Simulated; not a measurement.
**ZnSe (P4/nmm): short molecular-dynamics run in Python**

How do the atoms of ZnSe (P4/nmm) move over a short run? Wanted for ZnSe (P4/nmm): a short molecular-dynamics run.

Computed with an electronic-structure code through its Python package. Level of theory: DFT LDA, plane waves, PAW.

## Step 1: The system

It takes space group P4/nmm (No. 129, tetragonal). The conventional cell has a = 4.108 Å, b = 4.108 Å, c = 6.070 Å, α = 90.00°, β = 90.00°, γ = 90.00°. Zn (site symmetry -4m2) has 4 Se at 2.54 Å and 4 Zn at 2.90 Å as nearest neighbours. Around Se (site symmetry 4mm) lie 4 Zn at 2.54 Å.

The script holds or builds the structure itself.

## Step 2: The script

Input file md.py:

```python
import dft as az
import matplotlib.pyplot as plt
import numpy as np
from pymatgen.core import Lattice, Structure
from pymatgen.io.ase import AseAtomsAdaptor


def main() -> None:
    pmg_structure = Structure(
        Lattice([[4.107702, 0.0, 0.0], [0.0, 4.107702, 0.0], [0.0, 0.0, 6.07035]]),
        ["Zn", "Zn", "Se", "Se"],
        [
            [0.0, 0.0, 0.0],
            [0.5, 0.5, 0.0],
            [0.0, 0.5, 0.24628],
            [0.5, 0.0, 0.75372],
        ],
    )
    structure = az.Crystal.from_ase(AseAtomsAdaptor.get_atoms(pmg_structure))

    job = (
        structure.supercell(2, 1, 1).calculation()
        .kpoints(1, 2, 2)
        .occupations("fixed")
        .functional("LDA")
        .pseudopotentials("paw")
        .md("nvt_nose_hoover", timestep=2.0, steps=15, temperature=800, initial_velocities="maxwell_boltzmann", seed=910)
    )
    steps = []


    def follow(event):
        if event["event"] != "md_step":
            return
        row = event["data"]
        steps.append(row)
        print(f"t = {row['time_fs']:6.1f} fs  E_pot = {row['lagrangian_ev']:.4f} eV  E_kin = {row['e_kin_ev']:.4f} eV  T = {row['temperature_k']:7.1f} K")


    res = job.session().plan(threads=1).execute(on_event=follow)
    r = res.report

    temperature = np.array([s["temperature_k"] for s in steps])
    print(f"mean temperature of the second half {temperature[len(steps) // 2 :].mean():.1f} K")

    time = [s["time_fs"] for s in steps]
    fig, ax = plt.subplots(figsize=(5, 3))
    ax.plot(time, [s["lagrangian_ev"] - steps[0]["lagrangian_ev"] for s in steps], label="potential")
    ax.plot(time, [s["e_kin_ev"] for s in steps], label="kinetic")
    ax.set(xlabel="time (fs)", ylabel="energy (eV)")
    ax.legend()
    fig.tight_layout()
    fig.savefig("md.png", dpi=100)

    with open("trajectory.xyz", "w") as handle:
        for s in steps[::5]:
            handle.write(f"{len(s['positions_ang'])}\nt = {s['time_fs']} fs\n")
            for site, xyz in zip(res.lattice.sites, s["positions_ang"]):
                handle.write("{} {:.4f} {:.4f} {:.4f}\n".format(site.symbol, *xyz))


if __name__ == "__main__":
    main()
```

## Step 3: Launch

Launch:

```console
$ python md.py
```

Standard output:

```text
DeckWarning: md: disabling space-group detection — thermal motion breaks the input geometry's symmetry, so no spatial operation reduces the k-mesh or symmetrises the density; time reversal is kept, so that k and −k are solved as one point where they differ and the mesh holds both, and exact exchange and, on two spinor [...]
DeckWarning: basis.ecutwfc = 420 eV, auto-derived from the records' recommended cutoffs: set by Zn (normal level)
t =    0.0 fs  E_pot = -34519.5126 eV  E_kin = 0.7239 eV  T =   800.0 K
t =    2.0 fs  E_pot = -34519.5003 eV  E_kin = 0.7116 eV  T =   786.5 K
t =    4.0 fs  E_pot = -34519.4860 eV  E_kin = 0.6974 eV  T =   770.7 K
t =    6.0 fs  E_pot = -34519.4699 eV  E_kin = 0.6813 eV  T =   752.9 K
t =    8.0 fs  E_pot = -34519.4522 eV  E_kin = 0.6636 eV  T =   733.4 K
t =   10.0 fs  E_pot = -34519.4331 eV  E_kin = 0.6447 eV  T =   712.5 K
t =   12.0 fs  E_pot = -34519.4130 eV  E_kin = 0.6247 eV  T =   690.5 K
t =   14.0 fs  E_pot = -34519.3921 eV  E_kin = 0.6041 eV  T =   667.6 K
t =   16.0 fs  E_pot = -34519.3706 eV  E_kin = 0.5829 eV  T =   644.3 K
t =   18.0 fs  E_pot = -34519.3490 eV  E_kin = 0.5616 eV  T =   620.7 K
t =   20.0 fs  E_pot = -34519.3273 eV  E_kin = 0.5404 eV  T =   597.2 K
t =   22.0 fs  E_pot = -34519.3058 eV  E_kin = 0.5195 eV  T =   574.2 K
t =   24.0 fs  E_pot = -34519.2849 eV  E_kin = 0.4992 eV  T =   551.7 K
t =   26.0 fs  E_pot = -34519.2646 eV  E_kin = 0.4798 eV  T =   530.2 K
t =   28.0 fs  E_pot = -34519.2453 eV  E_kin = 0.4613 eV  T =   509.9 K
t =   30.0 fs  E_pot = -34519.2272 eV  E_kin = 0.4441 eV  T =   490.8 K
mean temperature of the second half 564.9 K
```

(Warnings from the package without file and line, shortened.)

It took 28 s on 1 thread of Arm Neoverse V2, shared host; peak memory 0.6 GiB.

It wrote trajectory.xyz:

```xyz
8
t = 0.0 fs
Zn 0.0000 0.0000 0.0000
Zn 2.0539 2.0539 0.0000
Se 0.0000 2.0539 1.4950
Se 2.0539 0.0000 4.5753
Zn 4.1077 0.0000 0.0000
Zn 6.1616 2.0539 0.0000
Se 4.1077 2.0539 1.4950
Se 6.1616 0.0000 4.5753
8
t = 10.0 fs
Zn 0.0569 0.0009 -0.0179
Zn 2.0611 2.0723 -0.0013
Se -0.0050 2.0306 1.4631
Se 2.0512 0.0047 4.5514
Zn 4.0567 0.0196 0.0085
Zn 6.1354 2.0483 -0.0330
Se 4.1305 2.0376 1.5742
Se 6.1571 0.0071 4.5881
8
t = 20.0 fs
Zn 0.1101 0.0013 -0.0353
Zn 2.0697 2.0903 -0.0006
Se -0.0088 2.0078 1.4224
Se 2.0499 0.0098 4.5358
Zn 4.0084 0.0383 0.0202
Zn 6.1091 2.0437 -0.0634
Se 4.1516 2.0217 1.6390
Se 6.1518 0.0139 4.6090
8
t = 30.0 fs
Zn 0.1558 0.0003 -0.0515
Zn 2.0805 2.1074 0.0035
Se -0.0104 1.9859 1.3739
Se 2.0513 0.0156 4.5274
Zn 3.9654 0.0556 0.0374
Zn 6.0827 2.0410 -0.0887
Se 4.1693 2.0063 1.6853
Se 6.1449 0.0200 4.6364
```

## Step 4: What the script built

The run starts from these 8 atoms:

```xyz
8
Lattice="8.215 0.000 0.000 0.000 4.108 0.000 0.000 0.000 6.070" Properties=species:S:1:pos:R:3 pbc="T T T"
Zn    0.000    0.000    0.000
Zn    2.054    2.054    0.000
Se    0.000    2.054    1.495
Se    2.054    0.000    4.575
Zn    4.108    0.000    0.000
Zn    6.162    2.054    0.000
Se    4.108    2.054    1.495
Se    6.162    0.000    4.575
```

Lines on the test bed's own set-up are left out of the output.

## Step 5: The run's own record

The report of the run holds:

```csv
item,value
SCF cycles in all,83
k-points solved,4
plane waves,3995
bands,68
valence electrons,112
free energy (eV),-34519.22718
Fermi level (eV),5.133
"lowest empty less highest filled level on the mesh, by band count (eV)",1.454
```

## Step 6: Frames and traces

Step by step:

| time (fs) | T (K) | change of potential energy (meV/atom) | change of conserved energy (meV/atom) | mean square move (Å²) |
| --- | --- | --- | --- | --- |
| 0.0 | 800 | 0.0 | 0.00 | 0.0000 |
| 2.0 | 786 | 1.5 | 0.00 | 0.0001 |
| 4.0 | 771 | 3.3 | 0.00 | 0.0004 |
| 6.0 | 753 | 5.3 | 0.01 | 0.0008 |
| 8.0 | 733 | 7.6 | 0.01 | 0.0015 |
| 10.0 | 712 | 9.9 | 0.01 | 0.0023 |
| 12.0 | 690 | 12.4 | 0.01 | 0.0033 |
| 14.0 | 668 | 15.1 | 0.01 | 0.0044 |
| 16.0 | 644 | 17.7 | 0.02 | 0.0056 |
| 18.0 | 621 | 20.5 | 0.02 | 0.0070 |
| 20.0 | 597 | 23.2 | 0.02 | 0.0085 |
| 22.0 | 574 | 25.8 | 0.02 | 0.0101 |
| 24.0 | 552 | 28.5 | 0.02 | 0.0118 |
| 26.0 | 530 | 31.0 | 0.03 | 0.0135 |
| 28.0 | 510 | 33.4 | 0.03 | 0.0154 |
| 30.0 | 491 | 35.7 | 0.03 | 0.0173 |

Positions (Å) and forces (eV/Å) at 30.0 fs:

```xyz
8
Lattice="8.215 0.000 0.000 0.000 4.108 0.000 0.000 0.000 6.070" Properties=species:S:1:pos:R:3:forces:R:3 pbc="T T T"
Zn    0.156    0.000   -0.052   -0.742   -0.140    0.108
Zn    2.080    2.107    0.003    0.182   -0.091    0.271
Se   -0.010    1.986    1.374    0.235    0.133   -0.487
Se    2.051    0.016    4.527    0.357    0.080    0.460
Zn    3.965    0.056    0.037    0.522   -0.110    0.491
Zn    6.083    2.041   -0.089   -0.001    0.202    0.492
Se    4.169    2.006    1.685   -0.371    0.043   -1.700
Se    6.145    0.020    4.636   -0.182   -0.116    0.364
```

## Step 7: Results

| quantity | value |
| --- | --- |
| free energy | -34519.2272 eV (of the supercell) |
| length of the run | 15 steps, 30 fs |
| mean temperature, second half | 565 K |
| farthest move | 0.21 Å |
| largest change of the conserved energy | 0.03 meV/atom |

In words: The conserved energy stays within 0.03 meV/atom, so the time step holds. A run of 30 fs is far too short for averages. Energy and stress may still move on a finer k-point mesh. The structure comes from a database of computed cells and needn't be a stable or known phase. A small cell, a coarse mesh and a very short run: it shows the set-up and gives no equilibrium averages.
